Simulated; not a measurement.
# SiC: interstitial Cu, part 2 of 3

What does interstitial Cu do to the electrons of SiC? The defect is relaxed in a supercell and its densities are compared with the perfect crystal's.

DFT PBE, scalar-relativistic, plane waves, PAW.

## (4) The neutral defect

Input file input.yaml:

```yaml
crystal:
  lattice:
    - [0.0, 6.537, 6.537]
    - [6.537, 0.0, 6.537]
    - [6.537, 6.537, 0.0]
  atoms:
    - { symbol: Si, position: [-0.0017248221, -0.0017816275, -0.0019032635] }
    - { symbol: Si, position: [-0.0088134673, -0.0088629331, 0.3419152916] }
    - { symbol: Si, position: [-0.0017193563, -0.0017756931, 0.6715396571] }
    - { symbol: Si, position: [-0.0088034625, 0.3420630005, -0.0090062052] }
    - { symbol: Si, position: [-0.0088227013, 0.3420657724, 0.3419014605] }
    - { symbol: Si, position: [-0.0002325723, 0.3327833301, 0.6667969547] }
    - { symbol: Si, position: [-0.0017239809, 0.6716951065, -0.001903221] }
    - { symbol: Si, position: [-0.0002497862, 0.666922714, 0.33267688] }
    - { symbol: Si, position: [-0.0002333675, 0.6669309173, 0.6667963395] }
    - { symbol: Si, position: [0.3420915376, -0.0088665616, -0.0089819255] }
    - { symbol: Si, position: [0.3420992569, -0.0088682072, 0.3419136456] }
    - { symbol: Si, position: [0.3328415403, -0.000298055, 0.6668004806] }
    - { symbol: Si, position: [0.3420998646, 0.3420528304, -0.0090004891] }
    - { symbol: Si, position: [0.3334552083, 0.3334017362, 0.333284202] }
    - { symbol: Si, position: [0.3334464233, 0.3334129243, 0.6660085293] }
    - { symbol: Si, position: [0.3328476457, 0.666916383, -0.0003865282] }
    - { symbol: Si, position: [0.3334568801, 0.6661295972, 0.3332887935] }
    - { symbol: Si, position: [0.3328419157, 0.6669297033, 0.66679702] }
    - { symbol: Si, position: [0.6717655905, -0.0017924287, -0.001908062] }
    - { symbol: Si, position: [0.6669693779, -0.0003006627, 0.3326834599] }
    - { symbol: Si, position: [0.6669630383, -0.0002999989, 0.6668092336] }
    - { symbol: Si, position: [0.6669923971, 0.3327887742, -0.0004000976] }
    - { symbol: Si, position: [0.6661968283, 0.3334021465, 0.3332878541] }
    - { symbol: Si, position: [0.6669728253, 0.3327925395, 0.6668065858] }
    - { symbol: Si, position: [0.6669856751, 0.6669181505, -0.0004069383] }
    - { symbol: Si, position: [0.6669756462, 0.6669230866, 0.3326741069] }
    - { symbol: Si, position: [0.6666249606, 0.6665852521, 0.666484125] }
    - { symbol: C, position: [0.0797164219, 0.0796745, 0.0795355601], spin: 0.2 }
    - { symbol: C, position: [0.0797188219, 0.0796741173, 0.427220207], spin: 0.2 }
    - { symbol: C, position: [0.0834059551, 0.083358278, 0.7496873034] }
    - { symbol: C, position: [0.0797117219, 0.4273839195, 0.079534297], spin: 0.2 }
    - { symbol: C, position: [0.0839597775, 0.4178268973, 0.4177119547] }
    - { symbol: C, position: [0.0839631796, 0.4178383271, 0.7466356907] }
    - { symbol: C, position: [0.083415948, 0.7498096959, 0.0832548881] }
    - { symbol: C, position: [0.0839655858, 0.7467813085, 0.4177001027] }
    - { symbol: C, position: [0.0834132151, 0.74981546, 0.7496863705] }
    - { symbol: C, position: [0.4274171108, 0.0796700543, 0.0795265912], spin: 0.2 }
    - { symbol: C, position: [0.4178768167, 0.0838982137, 0.4177195206] }
    - { symbol: C, position: [0.4178760666, 0.0839004107, 0.7466590594] }
    - { symbol: C, position: [0.4179006134, 0.4178207041, 0.0837932119] }
    - { symbol: C, position: [0.4166506409, 0.4165757639, 0.4164624467] }
    - { symbol: C, position: [0.4178846148, 0.4178319709, 0.746656001] }
    - { symbol: C, position: [0.4178945745, 0.7467758501, 0.083797252] }
    - { symbol: C, position: [0.4178768876, 0.7467743323, 0.4177110419] }
    - { symbol: C, position: [0.4166554304, 0.7499033817, 0.7498081373] }
    - { symbol: C, position: [0.7498644469, 0.0833549237, 0.0832504995] }
    - { symbol: C, position: [0.7468262529, 0.0839015312, 0.4177106415] }
    - { symbol: C, position: [0.7498721206, 0.0833633012, 0.7496749042] }
    - { symbol: C, position: [0.7468502944, 0.417828942, 0.0837868191] }
    - { symbol: C, position: [0.746822796, 0.4178342365, 0.4177166175] }
    - { symbol: C, position: [0.7499656741, 0.4166128181, 0.7497970603] }
    - { symbol: C, position: [0.7498716559, 0.7498081826, 0.0832482683] }
    - { symbol: C, position: [0.7499552323, 0.7498971877, 0.4165181894] }
    - { symbol: C, position: [0.7499655335, 0.749903193, 0.7497956884] }
    - { symbol: Cu, position: [0.1666297357, 0.1666291978, 0.1664580255], spin: 0.2 }
magnetization:
  spin_polarized: true
basis:
  ecutwfc: 420
  fft_grid_basis: typed
kpoints:
  mp_grid: { grid: [2, 2, 2] }
hamiltonian:
  xc: pbe
  pseudopotentials: { kind: paw }
scf:
  occupations: { method: gaussian, width: 0.05 }
output:
  forces: true
  stress: false
  eigenvalues: true
  bader: true
  write_density: true
  volumetric_format: npy
  populations: true
```

Run with:

```console
$ dft run input.yaml --threads 4 --pin off --max-ram 10240MiB --backend cpu --events-out ev --progress --plain --runs-dir out
```

The program printed:

```text
Warning: RAYON_NUM_THREADS=4 ignored (pool sized by the plan → 4); use --threads N
Engine: dft, aarch64-unknown-linux-gnu
Pseudopotentials: kind: paw
Pseudopotential: Si, paw, valence charge 4, recommended cutoff 420 eV (normal), Si.paw
Pseudopotential: C, paw, valence charge 4, recommended cutoff 420 eV (normal), C.paw
Pseudopotential: Cu, paw, valence charge 19, recommended cutoff 420 eV (normal), Cu.paw
Functional definition: PBE
  parameter kappa = 0.804
  parameter beta = 0.06672455060314922
  exchange = pbe_x(kappa = kappa, mu = beta*pi^2/3)
  correlation = pbe_c(beta = beta)
Crystal: 55 atoms, lattice volume = 558.683 Å³
Basis set: ecut = 420 eV, 10969 PW (Γ), exchange–correlation on 128×128×128 points (8 copies of the dense FFT grid, shifted against one another)
Bands: 173, of which v1, the nominal top of the filled ones, is band 118 counted from 1 (117 counted from 0)
Symmetry: 1 space group operations
Space group: P1 (ITA 1), of the structure as read, at distance tolerance 8.2e-5 Å
Magnetic group: BNS 1.1 (UNI 1), of the structure as read, at distance tolerance 8.2e-5 Å
k-points: 8
Non-local potential: Si, projectors of the file, l = 0: 2, l = 1: 2, l = 2: 2
Non-local potential: C, projectors of the file, l = 0: 2, l = 1: 2, l = 2: 1
Non-local potential: Cu, projectors of the file, l = 0: 3, l = 1: 2, l = 2: 3, l = 3: 1
PAW form: soft (Blöchl's): semilocal exchange-correlation on the pseudo side does not see the compensation charge
PAW one-centre angular grid: Si, 110 points (default); XC on 64 Gauss nodes
PAW one-centre angular grid: C, 110 points (default); XC on 64 Gauss nodes
PAW one-centre angular grid: Cu, 590 points (default); XC on 64 Gauss nodes
Initial density: superposition of atomic densities (chi_scale 0.1, normalization cell)
Starting moments: Σ|m| = 1 μB on 5 of 55 sites
Initial wavefunctions: pseudopotential atomic-orbital guess
Functional: x = pbe(κ = 0.804, μ = 0.2195149727645171), c = pbe(β = 0.06672455060314922)
SCF iter   1: F=—  HF=-30624.570139 eV  |F-HF|=—  |Δ(HF+E_count)|=         —  Δρ=9.28e-2 (↑9.28e-2 ↓9.12e-2)  dr2=2.10e2  dr2_m=7.17e-2  M=0.052 μB ∫|m|=0.319 μB  β_m=0.30  ethr=3.10e-3  ⟨swp⟩=5.5  Hψ=11829  notcnv=0  defer=430
preconditioner: auto → Resta (q_TF=auto, 2.362 Å⁻¹)  ε∞=4.5  [insulator: Δε(μ)=0.561 eV  Ē_g=12.691 eV  σ=0.050 eV  W_gap=0.70  n_scr=136 (ndim 8)  ℏωp=23.7 eV  f_vac=0.000  D(μ)=8.88/eV (n_scr^D=58)  ε∞_Penn≈4.5]
spin=Collinear: Resta preconditioning applied to the charge; magnetization (m = ρ↑ − ρ↓) channel mixes plain (no charge-response kernel on spin).
SCF iter   2: F=—  HF=-30590.689635 eV  |F-HF|=—  |Δ(HF+E_count)|=    3.39e1  Δρ=5.36e-2 (↑4.93e-2 ↓5.36e-2)  dr2=5.84e1  dr2_m=7.45e-2  M=0.065 μB ∫|m|=0.178 μB  β_m=0.30  ethr=3.10e-3  ⟨swp⟩=4.0  Hψ=6669  notcnv=0  defer=798
SCF iter   3: F=—  HF=-30577.199921 eV  |F-HF|=—  |Δ(HF+E_count)|=    1.35e1  Δρ=2.81e-2 (↑2.81e-2 ↓2.71e-2)  dr2=1.79e1  dr2_m=3.33e-2  M=0.049 μB ∫|m|=0.160 μB  β_m=0.30  ethr=3.10e-3  ⟨swp⟩=3.0  Hψ=6142  notcnv=0  defer=728
[... 5 lines left out ...]
spin-set hold released at iteration 7 (site moments contracting): the magnetisation degrees of freedom join the quasi-Newton model from the next iteration; the mixer history was flushed
[... 10 lines left out ...]
SCF iter  18: F=—  HF=-30572.760386 eV  |F-HF|=—  |Δ(HF+E_count)|=   1.67e-7  Δρ=6.24e-7 (↑6.24e-7 ↓6.15e-7)  dr2=1.35e-10  dr2_m=1.94e-9  M=0.025 μB ∫|m|=0.027 μB  β_m=1.00  ethr=1.00e-12  ⟨swp⟩=5.0  Hψ=10085  notcnv=0
SCF iter  19: F=—  HF=-30572.760386 eV  |F-HF|=—  |Δ(HF+E_count)|=   4.37e-7  Δρ=3.19e-7 (↑3.19e-7 ↓3.01e-7)  dr2=5.37e-10  dr2_m=4.25e-10  M=0.012 μB ∫|m|=0.014 μB  β_m=1.00  ethr=1.00e-12  ⟨swp⟩=7.0  Hψ=12451  notcnv=0
SCF iter  20: F=-30572.760386 eV  HF=-30572.760386 eV  |F-HF|=4.77e-10  |Δ(HF+E_count)|=   1.31e-7  Δρ=1.88e-7 (↑1.88e-7 ↓1.77e-7)  dr2=8.30e-10  dr2_m=2.70e-11  M=0.003 μB ∫|m|=0.003 μB  ethr=1.00e-12  ⟨swp⟩=7.0  Hψ=12166  notcnv=0
SCF 1 converged in 20 iterations: F = -30572.760386 eV  dr2 = 8.30e-10
SCF converged after 20 iterations
Magnetization: 0.0030 μB (117.5015 up, 117.4985 down)
Absolute magnetization: 0.0034 μB (∫|ρ↑−ρ↓|, with the PAW one-centre terms)
Spin contamination: 0.0000 ħ² per cell (⟨S²⟩ above its minimum at these occupations)
Per-site moments (μB) at R_I (Å): [(2.7346768401042738e-5, 0.7607809218265288), (9.933958994334657e-6, 0.7617609067442698), (2.7319163760314378e-5, 0.7607287835001642), (9.94316022311312e-6, 0.7617340984612502), (9.943333777454975e-6, 0.7617557497676856), (1.313615987914819e-5, 0.7756398723900817), (2.7346169363355282e-5, 0.7607030541695362), (1.3138700887131809e-5, 0.7756735153236912), (1.3136731013674604e-5, 0.7756640885261147), (9.923908158558917e-6, 0.7617665205239491), (9.930776944934519e-6, 0.7617408228654057), (1.3138790514283885e-5, 0.775627170977226), (9.931012100989412e-6, 0.761723569153031), (1.231356364326515e-5, 0.7768764083758402), (1.2306517423119977e-5, 0.776852177225342), (1.314538156520782e-5, 0.775655648895076), (1.230813727102076e-5, 0.7768632654536413), (1.314257841071567e-5, 0.7756430423718944), (2.7355655366833754e-5, 0.7608191729845148), (1.31423870711991e-5, 0.7756433332964578), (1.3130441340047891e-5, 0.775645948309728), (1.31401084558828e-5, 0.7756394300786975), (1.2311487934499755e-5, 0.7768634002906979), (1.3132587748586912e-5, 0.775649856672142), (1.313939056337079e-5, 0.7756522886304078), (1.314791024765069e-5, 0.7756519716944221), (1.5009737491131667e-5, 0.778310044569998), (2.18248494689128e-5, 0.7607809218265288), (2.1816241837816353e-5, 0.7607287835001642), (-1.3352484115481907e-6, 0.7736085639573352), (2.184798300664249e-5, 0.7607030541695362), (-5.618992245130876e-6, 0.7617563939033695), (-5.60793425553594e-6, 0.7617660671474008), (-1.3368982636947843e-6, 0.7736165407122596), (-5.59875186954456e-6, 0.7617609067442698), (-1.34261326098152e-6, 0.7736146381381259), (2.18066163238953e-5, 0.7608191729845148), (-5.623573068973114e-6, 0.7617408228654057), (-5.603349279598606e-6, 0.7617689018661814), (-5.615674174059347e-6, 0.76178334780212), (2.632245513738871e-5, 0.7770027664778608), (-5.617650336478253e-6, 0.761723569153031), (-5.601232606396915e-6, 0.7617665205239491), (-5.612337443802117e-6, 0.761766657202157), (1.2523905636438025e-5, 0.7777902194425804), (-1.3156295031197683e-6, 0.7736050154440582), (-5.6193977724902134e-6, 0.7617723592831456), (-1.3176000329490674e-6, 0.7736143767018632), (-5.619894469060212e-6, 0.7617340984612502), (-5.631224469158554e-6, 0.7617557497676856), (1.2519006618405183e-5, 0.7778010542760746), (-1.3354041772635325e-6, 0.773587666557533), (1.2529648410558332e-5, 0.7777800789060583), (1.2511204673784932e-5, 0.7777854997314203), (1.162808523983339e-6, 0.8119027036040852)]
Free energy (F): -30572.760386 eV
Harris-Foulkes:  -30572.760386 eV  (|F-HF|=4.77e-10)
Internal energy: -30572.749150 eV  (E = F + TS)
E sigma→0 (E₀):  -30572.754768 eV
Entropy (-TS):   -0.011236 eV (-0.204 meV/atom)
Fermi energy:    12.438559 eV
--- Per-component energies (eV) ---
  E_band       = 348.730707
  E_kinetic    = 3985.908599
  E_local      = -10152.747634  (includes V_loc(G=0)·N_el)
  E_nonlocal   = 1792.901299
  E_hartree    = 4250.253082
  E_xc         = -2946.106994
  E_vxc        = -3079.504955  (∫ρ·V_xc dr)
  E_paw        = -18188.766507  (= ΣΔE_a)
  E_vpaw       = -698.331554  (= ΣTr[D̂ρ^β])
  E_aug_tail   = 0.000662  (compensation charges beyond the density's cutoff)
  E_ewald      = -9314.191658
  E_smearing   = -0.011236  (= −TS)
  E_closure    = -0.000000  (closes the sum)
  Σ components = -30572.760386   (vs F -30572.760386, Δ=0.00e0)
--- Forces (eV/Å), atoms counted from 1 ---
  atom   1  Si     0.00447448     0.00373686     0.00372223
  atom   2  Si    -0.00030713    -0.00070805    -0.01749779
  atom   3  Si    -0.00162618    -0.00309082     0.00257275
  atom   4  Si    -0.00138277    -0.01760677    -0.00124966
  atom   5  Si     0.01882258     0.00199980    -0.00121934
  atom   6  Si    -0.00219320     0.00268575    -0.00673657
  atom   7  Si    -0.00269377     0.00311640    -0.00201245
  atom   8  Si    -0.00295250    -0.00442220     0.00402714
  atom   9  Si     0.00518423     0.00212060     0.00254284
  atom  10  Si    -0.01776173    -0.00037029     0.00051182
  atom  11  Si    -0.00076116     0.01634323    -0.00020438
  atom  12  Si     0.00498526    -0.00272517    -0.00691880
  atom  13  Si     0.00050527     0.00208871     0.01789997
  atom  14  Si     0.00295022     0.00446649     0.00323971
  atom  15  Si    -0.00527766    -0.00078786     0.00363630
  atom  16  Si     0.00213773    -0.00734722    -0.00333372
  atom  17  Si    -0.00432961     0.00349102    -0.00367088
  atom  18  Si     0.00615111    -0.00205295    -0.00434495
  atom  19  Si     0.00567357    -0.00673297    -0.00380287
  atom  20  Si    -0.00654671    -0.00371504     0.00401003
  atom  21  Si     0.00350365     0.00639599     0.00552342
  atom  22  Si    -0.00761498     0.00199122    -0.00457747
  atom  23  Si     0.00225624    -0.00422529    -0.00465624
  atom  24  Si    -0.00348175     0.00704859    -0.00313809
  atom  25  Si     0.00381161     0.00301645     0.00621439
  atom  26  Si    -0.00253060    -0.00358986     0.00521953
  atom  27  Si    -0.00093445     0.00093809    -0.00013399
  atom  28  C      0.01324437     0.01408768     0.01351584
  atom  29  C     -0.01366704    -0.01321151     0.01278524
  atom  30  C     -0.00030800     0.00116550    -0.00201718
  atom  31  C     -0.01478810     0.01355971    -0.01316179
  atom  32  C      0.00161793    -0.00173299     0.00005301
  atom  33  C      0.00231772    -0.00085769    -0.00120483
  atom  34  C     -0.00081909    -0.00380730     0.00027208
  atom  35  C      0.00156943    -0.00076497    -0.00285705
  atom  36  C      0.00297824     0.00024694     0.00051107
  atom  37  C      0.01317275    -0.01194578    -0.01364335
  atom  38  C     -0.00113960     0.00128052     0.00063075
  atom  39  C     -0.00060085     0.00021828    -0.00008443
  atom  40  C     -0.00039815    -0.00231405     0.00154145
  atom  41  C      0.00129473    -0.00087418     0.00020373
  atom  42  C      0.00042730    -0.00103168     0.00195160
  atom  43  C     -0.00220410    -0.00168464     0.00047599
  atom  44  C      0.00113214     0.00255323     0.00256154
  atom  45  C     -0.00004923     0.00005109     0.00061596
  atom  46  C     -0.00299560     0.00042927     0.00063903
  atom  47  C     -0.00009525     0.00176563    -0.00111312
  atom  48  C      0.00041680     0.00341020    -0.00149803
  atom  49  C      0.00032779    -0.00212401    -0.00004334
  atom  50  C      0.00137671     0.00109552     0.00164442
  atom  51  C     -0.00020534    -0.00001760    -0.00054320
  atom  52  C     -0.00043478    -0.00051482     0.00274124
  atom  53  C     -0.00020399    -0.00156270     0.00098785
  atom  54  C      0.00044825    -0.00013487     0.00022765
  atom  55  Cu    -0.00247728     0.00065007    -0.00081553
  max |Σ_I F_I| component: 5.05e-7 eV/Å
--- Band table (eV; the first three rows and the last of 16) ---
[... 4 lines left out ...]
--- Löwdin populations: 55 sites ---
  site symbol       q [e]    m [muB]
     0     Si      2.9301     0.0001
     1     Si      3.0170     0.0000
     2     Si      2.9301     0.0001
     3     Si      3.0171     0.0000
     4     Si      3.0171     0.0000
     5     Si      2.9429     0.0001
     6     Si      2.9301     0.0001
     7     Si      2.9429     0.0001
     8     Si      2.9429     0.0001
     9     Si      3.0170     0.0000
    10     Si      3.0171     0.0000
    11     Si      2.9429     0.0001
    12     Si      3.0171     0.0000
    13     Si      2.9361     0.0001
    14     Si      2.9361     0.0001
    15     Si      2.9429     0.0001
    16     Si      2.9361     0.0001
    17     Si      2.9429     0.0001
    18     Si      2.9301     0.0001
    19     Si      2.9429     0.0001
    20     Si      2.9429     0.0001
    21     Si      2.9429     0.0001
    22     Si      2.9361     0.0001
    23     Si      2.9429     0.0001
    24     Si      2.9429     0.0001
    25     Si      2.9429     0.0001
    26     Si      2.9525     0.0001
    27      C      5.0064     0.0001
    28      C      5.0064     0.0001
    29      C      4.9889     0.0000
    30      C      5.0064     0.0001
    31      C      4.9876    -0.0000
    32      C      4.9876    -0.0000
    33      C      4.9889     0.0000
    34      C      4.9876    -0.0000
    35      C      4.9889     0.0000
    36      C      5.0063     0.0001
    37      C      4.9876    -0.0000
    38      C      4.9876    -0.0000
    39      C      4.9876    -0.0000
    40      C      4.9834     0.0001
    41      C      4.9876    -0.0000
    42      C      4.9876    -0.0000
    43      C      4.9876    -0.0000
    44      C      4.9850     0.0000
    45      C      4.9889     0.0000
    46      C      4.9876    -0.0000
    47      C      4.9889     0.0000
    48      C      4.9877    -0.0000
    49      C      4.9876    -0.0000
    50      C      4.9850     0.0000
    51      C      4.9889     0.0000
    52      C      4.9850     0.0000
    53      C      4.9850     0.0000
    54     Cu     18.0547     0.0000
  spilling = 0.010115 (of n_electrons = 235.000000)
--- Bader charges: 55 sites ---
  site symbol  charge [e]  shift [e]    m [muB]
     0     Si      2.8047     0.0163     0.0001
     1     Si      2.7152     0.0174     0.0000
     2     Si      2.8049     0.0163     0.0001
     3     Si      2.7152     0.0174     0.0000
     4     Si      2.7152     0.0174     0.0000
     5     Si      2.7768     0.0148     0.0000
     6     Si      2.8049     0.0163     0.0001
     7     Si      2.7768     0.0148     0.0000
     8     Si      2.7767     0.0148     0.0000
     9     Si      2.7153     0.0174     0.0000
    10     Si      2.7152     0.0174     0.0000
    11     Si      2.7768     0.0148     0.0000
    12     Si      2.7152     0.0174     0.0000
    13     Si      2.7790     0.0148     0.0000
    14     Si      2.7790     0.0148     0.0000
    15     Si      2.7767     0.0148     0.0000
    16     Si      2.7791     0.0148     0.0000
    17     Si      2.7768     0.0148     0.0000
    18     Si      2.8048     0.0163     0.0001
    19     Si      2.7767     0.0148     0.0000
    20     Si      2.7767     0.0148     0.0000
    21     Si      2.7768     0.0148     0.0000
    22     Si      2.7790     0.0148     0.0000
    23     Si      2.7768     0.0148     0.0000
    24     Si      2.7768     0.0148     0.0000
    25     Si      2.7768     0.0148     0.0000
    26     Si      2.7682     0.0149     0.0000
    27      C     -2.6416     0.0148     0.0000
    28      C     -2.6416     0.0148     0.0000
    29      C     -2.8018     0.0156     0.0001
    30      C     -2.6417     0.0148     0.0000
    31      C     -2.8053     0.0157     0.0001
    32      C     -2.8053     0.0157     0.0001
    33      C     -2.8019     0.0156     0.0001
    34      C     -2.8053     0.0157     0.0001
    35      C     -2.8018     0.0156     0.0001
    36      C     -2.6415     0.0148     0.0000
    37      C     -2.8053     0.0157     0.0001
    38      C     -2.8052     0.0157     0.0001
    39      C     -2.8052     0.0157     0.0001
    40      C     -2.7797     0.0149     0.0001
    41      C     -2.8053     0.0157     0.0001
    42      C     -2.8053     0.0157     0.0001
    43      C     -2.8053     0.0157     0.0001
    44      C     -2.7873     0.0149     0.0001
    45      C     -2.8018     0.0156     0.0001
    46      C     -2.8052     0.0157     0.0001
    47      C     -2.8017     0.0156     0.0001
    48      C     -2.8053     0.0157     0.0001
    49      C     -2.8053     0.0157     0.0001
    50      C     -2.7872     0.0149     0.0001
    51      C     -2.8019     0.0156     0.0001
    52      C     -2.7873     0.0149     0.0001
    53      C     -2.7873     0.0149     0.0001
    54     Cu      0.2537     0.0055     0.0000
  estimated error of the sums over rays = 7.4e-4 e
```

Run time: 7.7 min. Hardware: 4 threads of Arm Neoverse N1, shared host; peak memory 3.1 GiB.

Density of the defect cell less that of the perfect one in a lattice plane of the grid's cell (edges 9.24 and 9.24 Å, at 0.167 of the third edge), which holds Cu.

Values in e/Å³, 12 rows by 12 columns:
```
 0.00  0.01 -0.01 -0.01 -0.01 -0.01  0.01  0.00  0.00  0.00  0.00  0.00
 0.00  0.00  0.00  0.00 -0.01 -0.01  0.00  0.00  0.00  0.00  0.00  0.00
 0.00  0.00  0.00  0.00 -0.01 -0.01  0.00  0.00  0.00  0.00  0.00  0.00
 0.00  0.00  0.00  0.00  0.01  0.04  0.01  0.00  0.00  0.00  0.00  0.00
 0.00  0.00  0.00  0.00  0.00  0.01  0.01  0.00  0.00  0.00  0.00  0.00
 0.05  0.01  0.00  0.00  0.01  0.00  0.00  0.00  0.01  0.00  0.00  0.01
-0.03 -0.04 -0.01  0.00 -0.01  0.03  0.00  0.01  0.03 -0.01 -0.01 -0.01
-0.04 -0.08 -0.03 -0.01 -0.01 -0.01  0.01  0.00  0.01 -0.01 -0.01 -0.01
 0.08  1.24  1.28  0.08 -0.01  0.00  0.00  0.00  0.00  0.00  0.00 -0.01
-0.04  1.53 52.51  1.29 -0.03 -0.01  0.00  0.00  0.00  0.00  0.00 -0.01
-0.03 -0.07  1.54  1.25 -0.08 -0.05  0.01  0.00  0.00  0.00  0.00  0.01
 0.05 -0.03 -0.04  0.08 -0.04 -0.03  0.05  0.00  0.00  0.00  0.00  0.00
```
Columns run along the first of these edges and rows up along the second, over one cell in 12 and 12 even steps from the bottom left corner. Atoms in the plane (fractional): Cu at (0.17, 0.17).

(Part 2 of 3 ends here.)
